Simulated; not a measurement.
# Hf3AlN: one candidate structure

Aim: relax Hf3AlN from this start, structure listed in a database for this formula (Cmcm, No. 63), and see where it ends.

Program: an electronic-structure code. Level of theory: DFT PBE, scalar-relativistic, plane waves, PAW. These are calculated values, not measurements.

**1. The system as given**

The structure is orthorhombic, space group Cmcm (No. 63). Conventional cell: a = 3.303 Å, b = 11.324 Å, c = 8.839 Å, α = 90.00°, β = 90.00°, γ = 90.00°. Around Hf (site symmetry m) lie 2 N at 2.23 Å. Hf (site symmetry m2m) has 2 N at 2.26 Å in its first shell of neighbours. Around Al (site symmetry m2m) lie 8 Hf at 2.84 to 2.91 Å. N (site symmetry 2/m) is surrounded by 6 Hf at 2.23 to 2.26 Å.

Structure file:

```xyz
10
Lattice="1.6515 -5.6622 0.0000 1.6515 5.6622 0.0000 0.0000 0.0000 8.8386" Properties=species:S:1:pos:R:3 pbc="T T T"
Hf    1.6515   -1.4520    8.4677
Hf    1.6515    1.4520    0.3708
Hf    1.6515   -1.4520    4.7901
Hf    1.6515    1.4520    4.0484
Hf    1.6515   -5.1728    6.6289
Hf    1.6515    5.1728    2.2096
Al    1.6515    2.7981    6.6289
Al    1.6515   -2.7981    2.2096
N     0.0000    0.0000    0.0000
N     0.0000    0.0000    4.4193
```

**2. Probe: one point at the start**

The input, input.yaml:

```yaml
crystal:
  lattice:
    - [1.65152206, -5.66219565, 0.0]
    - [1.65152206, 5.66219565, 0.0]
    - [0.0, 0.0, 8.83856158]
  atoms:
    - { symbol: Hf, position: [0.62821771, 0.37178229, 0.95804343] }
    - { symbol: Hf, position: [0.37178229, 0.62821771, 0.04195657] }
    - { symbol: Hf, position: [0.62821771, 0.37178229, 0.54195657] }
    - { symbol: Hf, position: [0.37178229, 0.62821771, 0.45804343] }
    - { symbol: Hf, position: [0.95677956, 0.04322044, 0.75] }
    - { symbol: Hf, position: [0.04322044, 0.95677956, 0.25] }
    - { symbol: Al, position: [0.25291433, 0.74708567, 0.75] }
    - { symbol: Al, position: [0.74708567, 0.25291433, 0.25] }
    - { symbol: "N", position: [0.0, 0.0, 0.0] }
    - { symbol: "N", position: [0.0, 0.0, 0.5] }
basis:
  ecutwfc: 420
kpoints:
  mp_grid: { grid: [6, 6, 2] }
hamiltonian:
  xc: pbe
scf:
  occupations: { method: gaussian, width: 0.1 }
  lower_state_search: "off"
output:
  forces: true
  stress: true
  eigenvalues: true
```

Launch:

```
dft run input.yaml --threads 1 --pin off --max-ram 2560MiB --backend cpu --events-out ev --progress --plain --runs-dir out
```

Standard output, shortened:

```text
Warning: RAYON_NUM_THREADS=1 ignored (pool sized by the plan → 1); use --threads N
[...]
Pseudopotentials: kind: paw
Pseudopotential: Hf, paw, valence charge 26, recommended cutoff 420 eV (normal), Hf.paw
Pseudopotential: Al, paw, valence charge 3, recommended cutoff 420 eV (normal), Al.paw
Pseudopotential: N, paw, valence charge 5, recommended cutoff 420 eV (normal), N.paw
Functional definition: PBE
[...]
Crystal: 10 atoms, lattice volume = 165.303 Å³
Basis set: ecut = 420 eV, 3251 PW (Γ), exchange–correlation on 80×80×120 points (8 copies of the dense FFT grid, shifted against one another)
Bands: 104, of which v1, the nominal top of the filled ones, is band 86 counted from 1 (85 counted from 0)
Symmetry: 8 space group operations
Space group: Cmcm (ITA 63), of the structure as read, at distance tolerance 5.5e-5 Å
k-points: 26 of 72
[...]
SCF iter   1: F=—  HF=-96180.433023 eV  |F-HF|=—  |Δ(HF+E_count)|=         —  Δρ=6.27e-3  dr2=6.80e-2  ethr=1.77e-3  ⟨swp⟩=5.9  Hψ=8478  notcnv=0  defer=44
[...]
SCF iter   8: F=-96180.420202 eV  HF=-96180.420202 eV  |F-HF|=1.28e-8  |Δ(HF+E_count)|=   1.04e-7  Δρ=2.46e-6  dr2=1.52e-8  ethr=5.81e-11  ⟨swp⟩=10.6  Hψ=13503  notcnv=0
[...]
SCF converged after 8 iterations
Free energy (F): -96180.420202 eV
[...]
E sigma→0 (E₀):  -96180.406099 eV
Entropy (-TS):   -0.028206 eV (-2.821 meV/atom)
Fermi energy:    18.550354 eV
[...]
--- Forces (eV/Å), atoms counted from 1 ---
  atom   1  Hf     0.00000000    -0.09466790    -0.01143014
  atom   2  Hf    -0.00000000     0.09466790     0.01143014
  atom   3  Hf     0.00000000    -0.09466790     0.01143014
  atom   4  Hf    -0.00000000     0.09466790    -0.01143014
  atom   5  Hf     0.00000000    -0.02633824    -0.00000000
  atom   6  Hf     0.00000000     0.02633824     0.00000000
  atom   7  Al     0.00000000    -0.00454684    -0.00000000
  atom   8  Al     0.00000000     0.00454684     0.00000000
[...]
--- Stress (GPa, compression-positive) ---
        4.006433       0.000000      -0.000000
        0.000000       2.542324       0.000000
       -0.000000       0.000000       3.252350
  P = ⅓ Tr σ = 3.2670 GPa (32.670 kbar)
--- Band table (eV; the first three rows and the last of 26) ---
[...]
```

Wall time 25 s (1 thread of Arm Neoverse V1, shared host); peak memory 0.64 GiB.

Read-out: pressure 3.3 GPa, largest force 0.10 eV/Å, gap on this mesh none (metal). The gap decides the next run's mesh: 12×12×4 points.

**3. The relaxation**

Edit input.yaml of step 2 so:

```diff
@@ -19,3 +19,3 @@
 kpoints:
-  mp_grid: { grid: [6, 6, 2] }
+  mp_grid: { grid: [12, 12, 4] }
 hamiltonian:
@@ -24,3 +24,2 @@
   occupations: { method: gaussian, width: 0.1 }
-  lower_state_search: "off"
 output:
@@ -29 +28,6 @@
   eigenvalues: true
+relax:
+  adjacent_minimum: "off"
+  f_tol: 0.01
+  max_steps: 80
+  cell: { stress_tol: 0.05 }
```

Launch:

```
dft run input.yaml --threads 1 --pin off --max-ram 2560MiB --backend cpu --events-out ev --progress --plain --runs-dir out
```

Standard output:

```text
Warning: RAYON_NUM_THREADS=1 ignored (pool sized by the plan → 1); use --threads N
Engine: dft, aarch64-unknown-linux-gnu
Pseudopotentials: kind: paw
Pseudopotential: Hf, paw, valence charge 26, recommended cutoff 420 eV (normal), Hf.paw
Pseudopotential: Al, paw, valence charge 3, recommended cutoff 420 eV (normal), Al.paw
Pseudopotential: N, paw, valence charge 5, recommended cutoff 420 eV (normal), N.paw
Functional definition: PBE
  parameter kappa = 0.804
  parameter beta = 0.06672455060314922
  exchange = pbe_x(kappa = kappa, mu = beta*pi^2/3)
  correlation = pbe_c(beta = beta)
Crystal: 10 atoms, lattice volume = 165.303 Å³
Basis set: ecut = 420 eV, 3251 PW (Γ), exchange–correlation on 80×80×120 points (8 copies of the dense FFT grid, shifted against one another)
Bands: 104, of which v1, the nominal top of the filled ones, is band 86 counted from 1 (85 counted from 0)
Symmetry: 8 space group operations
Space group: Cmcm (ITA 63), of the structure as read, at distance tolerance 5.5e-5 Å
k-points: 129 of 576
Non-local potential: Hf, projectors of the file, l = 0: 3, l = 1: 2, l = 2: 2, l = 3: 3
Non-local potential: Al, projectors of the file, l = 0: 2, l = 1: 2, l = 2: 1
Non-local potential: N, projectors of the file, l = 0: 2, l = 1: 2, l = 2: 1
PAW form: soft (Blöchl's): semilocal exchange-correlation on the pseudo side does not see the compensation charge
PAW one-centre angular grid: Hf, 590 points (default); XC on 64 Gauss nodes
PAW one-centre angular grid: Al, 110 points (default); XC on 64 Gauss nodes
PAW one-centre angular grid: N, 110 points (default); XC on 64 Gauss nodes
Initial density: superposition of atomic densities (neutral atoms: chi_scale 0, normalization atom), corrected by the library's trained network
Initial wavefunctions: pseudopotential atomic-orbital guess
Functional: x = pbe(κ = 0.804, μ = 0.2195149727645171), c = pbe(β = 0.06672455060314922)
SCF iter   1: F=—  HF=-96180.498210 eV  |F-HF|=—  |Δ(HF+E_count)|=         —  Δρ=6.36e-3  dr2=7.78e-2  ethr=1.77e-3  ⟨swp⟩=5.8  Hψ=42074  notcnv=0  defer=201
preconditioner: auto → Kerker (q_TF=auto, 2.746 Å⁻¹)  [metal: Δε(μ)=0.005 eV  Ē_g=17.160 eV  σ=0.100 eV  W_gap=0.03  n_scr=62 (ndim 8)  ℏωp=36.5 eV  f_vac=0.000  D(μ)=4.75/eV (n_scr^D=30)]
SCF iter   2: F=—  HF=-96180.487045 eV  |F-HF|=—  |Δ(HF+E_count)|=   1.12e-2  Δρ=3.13e-3  dr2=2.14e-2  ethr=4.52e-5  ⟨swp⟩=2.1  Hψ=22870  notcnv=0  defer=272
SCF iter   3: F=—  HF=-96180.484723 eV  |F-HF|=—  |Δ(HF+E_count)|=   2.32e-3  Δρ=1.29e-3  dr2=4.40e-3  ethr=1.24e-5  ⟨swp⟩=2.0  Hψ=13218  notcnv=0  defer=272
SCF iter   4: F=—  HF=-96180.484123 eV  |F-HF|=—  |Δ(HF+E_count)|=   6.01e-4  Δρ=2.90e-4  dr2=2.41e-4  ethr=2.56e-6  ⟨swp⟩=2.0  Hψ=19966  notcnv=0  defer=272
SCF iter   5: F=—  HF=-96180.484038 eV  |F-HF|=—  |Δ(HF+E_count)|=   8.49e-5  Δρ=1.67e-4  dr2=7.61e-5  ethr=1.40e-7  ⟨swp⟩=2.0  Hψ=23048  notcnv=0  defer=272
SCF iter   6: F=—  HF=-96180.483847 eV  |F-HF|=—  |Δ(HF+E_count)|=   1.91e-4  Δρ=6.08e-5  dr2=1.13e-5  ethr=4.42e-8  ⟨swp⟩=2.0  Hψ=19779  notcnv=0  defer=272
SCF iter   7: F=—  HF=-96180.483845 eV  |F-HF|=—  |Δ(HF+E_count)|=   1.80e-6  Δρ=1.50e-5  dr2=6.16e-7  ethr=6.58e-9  ⟨swp⟩=2.9  Hψ=22592  notcnv=0  defer=272
SCF iter   8: F=—  HF=-96180.483845 eV  |F-HF|=—  |Δ(HF+E_count)|=   2.35e-7  Δρ=7.05e-6  dr2=8.76e-8  ethr=5.81e-11  ⟨swp⟩=11.1  Hψ=71524  notcnv=0
SCF iter   9: F=-96180.483845 eV  HF=-96180.483845 eV  |F-HF|=2.85e-9  |Δ(HF+E_count)|=   4.22e-8  Δρ=2.72e-6  dr2=1.26e-8  ethr=5.10e-11  ⟨swp⟩=5.2  Hψ=51514  notcnv=0
SCF 1 converged in 9 iterations: F = -96180.483845 eV  dr2 = 1.26e-8
relax step   1: F+E_penalty+E_count = -96180.48384462 eV  Δ(F+E_penalty+E_count) = +0.000e0 eV  max|allowed force component| = 1.670e-1 eV/Å  Δτ_max = 0.0000 Å  P = +3.253 GPa  Ω = 165.303 Å³  (9 SCF iters, dr2 threshold 1.00e-7 eV, accepted)
[... from here on, the SCF cycles and remarks between the steps are left out ...]
relax step   2: F+E_penalty+E_count = -96180.40187430 eV  Δ(F+E_penalty+E_count) = +8.197e-2 eV  max|allowed force component| = 2.357e-1 eV/Å  Δτ_max = 0.0296 Å  P = -4.533 GPa  Ω = 174.416 Å³  energy of the carried Pulay correction = -9.394e-3 eV  (8 SCF iters, dr2 threshold 1.00e-6 eV, rejected (line search))
relax step   3: F+E_penalty+E_count = -96180.51227335 eV  Δ(F+E_penalty+E_count) = -2.843e-2 eV  max|allowed force component| = 1.746e-2 eV/Å  Δτ_max = 0.0089 Å  P = -0.183 GPa  Ω = 168.686 Å³  energy of the carried Pulay correction = -3.547e-3 eV  (12 SCF iters, accepted)
relax step   4: F+E_penalty+E_count = -96180.51282192 eV  Δ(F+E_penalty+E_count) = -5.486e-4 eV  max|allowed force component| = 2.799e-2 eV/Å  Δτ_max = 0.0089 Å  P = -0.047 GPa  Ω = 168.558 Å³  energy of the carried Pulay correction = -3.415e-3 eV  (5 SCF iters, dr2 threshold 6.50e-7 eV, accepted)
relax step   5: F+E_penalty+E_count = -96180.51309988 eV  Δ(F+E_penalty+E_count) = -2.780e-4 eV  max|allowed force component| = 2.000e-2 eV/Å  Δτ_max = 0.0038 Å  P = -0.012 GPa  Ω = 168.504 Å³  energy of the carried Pulay correction = -3.358e-3 eV  (6 SCF iters, dr2 threshold 4.90e-8 eV, accepted)
relax step   6: F+E_penalty+E_count = -96180.51322296 eV  Δ(F+E_penalty+E_count) = -1.231e-4 eV  max|allowed force component| = 1.939e-3 eV/Å  Δτ_max = 0.0028 Å  P = -0.004 GPa  Ω = 168.477 Å³  energy of the carried Pulay correction = -3.330e-3 eV  (6 SCF iters, dr2 threshold 2.50e-8 eV, accepted)
relax step   7: F+E_penalty+E_count = -96180.51679380 eV  Δ(F+E_penalty+E_count) = -3.571e-3 eV  max|allowed force component| = 2.066e-3 eV/Å  Δτ_max = 0.0000 Å  P = +0.019 GPa  Ω = 168.477 Å³  stress off target by 3.29e-2 GPa  SCF on the basis re-selected at this cell (its energy is not comparable with the rows above)  (7 SCF iters)
basis re-selected at this cell: Δ(F+E_penalty+E_count) = -3.571e-3 eV, ΔP = +0.023 GPa vs the last step (what re-selecting the basis moved, of the pressure what is left beyond the Pulay correction that the steps carried, after the strain that the cell walked since its last selection, with what the two solves' SCF thresholds leave and, on support functions, any second-order correction that the steps lacked; it is no measure of the basis error at this ecutwfc). This SCF's stress stands 3.29e-2 GPa from its target on what of the cell is left free (relax.cell.stress_tol is 5.00e-2 GPa) and its largest allowed force component is 2.07e-3 eV/Å (relax.f_tol is 1.00e-2 eV/Å): within both
SCF converged after 7 iterations
Free energy (F): -96180.516794 eV
Harris-Foulkes:  -96180.516794 eV  (|F-HF|=1.31e-10)
Internal energy: -96180.492537 eV  (E = F + TS)
E sigma→0 (E₀):  -96180.504666 eV
Entropy (-TS):   -0.024256 eV (-2.426 meV/atom)
Fermi energy:    18.134542 eV
--- Per-component energies (eV) ---
  E_band       = 119.211067
  E_kinetic    = 2847.690560
  E_local      = -34875.609709  (includes V_loc(G=0)·N_el)
  E_nonlocal   = -7353.844293
  E_hartree    = 16407.032755
  E_xc         = -2000.941624
  E_vxc        = -1809.766628  (∫ρ·V_xc dr)
  E_paw        = -42753.076885  (= ΣΔE_a)
  E_vpaw       = 8496.675074  (= ΣTr[D̂ρ^β])
  E_aug_tail   = 0.000179  (compensation charges beyond the density's cutoff)
  E_ewald      = -28451.743521
  E_smearing   = -0.024256  (= −TS)
  E_closure    = -0.000000  (closes the sum)
  Σ components = -96180.516794   (vs F -96180.516794, Δ=0.00e0)
--- Forces (eV/Å), atoms counted from 1 ---
  atom   1  Hf     0.00000000     0.00206650    -0.00097720
  atom   2  Hf     0.00000000    -0.00206650     0.00097720
  atom   3  Hf     0.00000000     0.00206650     0.00097720
  atom   4  Hf     0.00000000    -0.00206650    -0.00097720
  atom   5  Hf     0.00000000    -0.00079867     0.00000000
  atom   6  Hf     0.00000000     0.00079867    -0.00000000
  atom   7  Al     0.00000000    -0.00188618     0.00000000
  atom   8  Al     0.00000000     0.00188618    -0.00000000
  atom   9  N      0.00000000     0.00000000     0.00000000
  atom  10  N      0.00000000     0.00000000     0.00000000
  max |Σ_I F_I| component: 1.21e-17 eV/Å
--- Stress (GPa, compression-positive) ---
        0.018614       0.000000      -0.000000
        0.000000       0.032944      -0.000000
       -0.000000      -0.000000       0.006692
  P = ⅓ Tr σ = 0.0194 GPa (0.194 kbar)
--- Band table (eV; the first three rows and the last of 129) ---
  k-point 0: bands = ["-43.6894", "-43.6804", "-43.6081", "-43.6001", "-43.5781", "-43.5771", "-12.8425", "-12.6992", "-12.6512", "-12.5547", "-12.5070", "-12.3412", "-12.3179", "-12.2594", "-12.2418", "-12.1689", "-12.1648", "-12.1629", "-12.1573", "-12.1498", "-12.1067", "-12.0505", "-12.0472", "-12.0224", "2.5852", "3.0996", "6.3080", "6.3099", "6.3257", "6.3281", "6.3505", "6.3560", "6.3562", "6.3606", "6.3606", "6.3622", "6.3761", "6.4007", "6.4022", "6.4091", "6.4206", "6.4279", "6.4288", "6.4295", "6.4295", "6.4329", "6.4334", "6.4375", "6.4381", "6.4422", "6.4434", "6.4451", "6.4477", "6.4509", "6.4542", "6.4545", "6.4563", "6.4567", "6.4570", "6.4591", "6.4605", "6.4629", "6.4798", "6.4821", "6.4836", "6.4852", "6.4989", "6.5173", "10.7639", "11.2927", "11.7675", "12.1611", "12.9336", "13.3650", "13.6577", "13.9121", "14.4005", "15.4922", "15.7600", "16.2073", "16.4752", "16.9853", "17.9302", "18.1020", "18.4968", "18.6817", "18.9049", "19.3077", "19.6051", "19.8612", "19.9547", "20.2511", "20.4265", "20.5495", "20.8270", "20.8456", "20.9093", "21.0928", "21.3095", "21.3918", "21.7734", "22.3914", "22.6474", "23.0821"]
[... 3 lines left out ...]
--- Relaxed structure (6 steps of the walk, 5 accepted, 1 SCFs on fresh bases) ---
  F+E_penalty+E_count = -96180.51679380 eV   max|allowed force component| = 2.066e-3 eV/Å   (the final SCF, on the basis selected at the relaxed cell)
  cell:  # Å, volume = 168.4771 Å³
    - [1.660784439089048, -5.701308718853124, -4.234397826469603e-18]
    - [1.660784439089048, 5.701308718853124, 4.234397826469603e-18]
    - [6.2033334584534536e-34, 6.609800907086235e-18, 8.896578536329445]
  atoms:
    - { symbol: Hf, position: [0.6284842319375958, 0.3715157680624041, 0.9579183930398064] }
    - { symbol: Hf, position: [0.3715157680624041, 0.6284842319375958, 0.04208160696019336] }
    - { symbol: Hf, position: [0.6284842319375958, 0.3715157680624041, 0.5420816069601933] }
    - { symbol: Hf, position: [0.3715157680624041, 0.6284842319375958, 0.4579183930398065] }
    - { symbol: Hf, position: [0.9570933956105216, 0.04290660438947841, 0.75] }
    - { symbol: Hf, position: [0.04290660438947841, 0.9570933956105216, 0.24999999999999997] }
    - { symbol: Al, position: [0.25309299213676295, 0.746907007863237, 0.75] }
    - { symbol: Al, position: [0.746907007863237, 0.25309299213676295, 0.24999999999999997] }
    - { symbol: N, position: [-5.830772688519934e-36, -5.830772688519934e-36, -4.9066905861191185e-21] }
    - { symbol: N, position: [0.0, 0.0, 0.49999999999999994] }
```

It took 18 min on 1 thread of Arm Neoverse V1, shared host; peak memory 1.6 GiB.

The steps of the relaxation:

```
step  energy from step 1 (eV/cell)  largest force component (eV/Å)  pressure (GPa)  volume (Å³)
   1                        0.0000                          0.1670            3.25       165.30
   2                        0.0820                          0.2357           -4.53       174.42
   3                       -0.0284                          0.0175           -0.18       168.69
   4                       -0.0290                          0.0280           -0.05       168.56
   5                       -0.0293                          0.0200           -0.01       168.50
   6                       -0.0294                          0.0019            0.00       168.48
   7                       -0.0329                          0.0021            0.02       168.48
```

Step 1 is the start. Step 7 repeats the geometry before it on a plane-wave basis chosen anew for that cell, so its energy need not be comparable with the rows above. Step 2 was tried and not accepted.

Lengths and angles in the start's conventional setting:

|  | before | after | change |
| --- | --- | --- | --- |
| a (Å) | 3.303 | 3.322 | +0.6 % |
| b (Å) | 11.324 | 11.403 | +0.7 % |
| c (Å) | 8.839 | 8.897 | +0.7 % |
| volume (Å³/atom) | 16.53 | 16.85 | +1.9 % |
| shortest distance (Å) | 2.230 | 2.246 | +0.7 % |
| space group (0.01 Å) | Cmcm | Cmcm | same |

The run keeps the 8 symmetry operations of the start, so it could not have lowered the symmetry.

**4. Results**

Formation energies count from the elements, computed with the same settings in runs not shown here.

| quantity | value |
| --- | --- |
| cell (conventional) | a = 3.322 Å, b = 11.403 Å, c = 8.897 Å, α = 90.00°, β = 90.00°, γ = 90.00° |
| space group | Cmcm (No. 63) |
| volume | 16.85 Å³/atom |
| gap on the mesh | none (metal) |
| formation energy from the elements | -0.930 eV/atom |

In words: The space group stayed Cmcm, and from the first guess the volume went from 16.53 to 16.85 Å³/atom. With -0.93 eV/atom it lies under the elements, which doesn't yet make it stable against other compounds of them. The runs treat Hf without spin-orbit coupling.
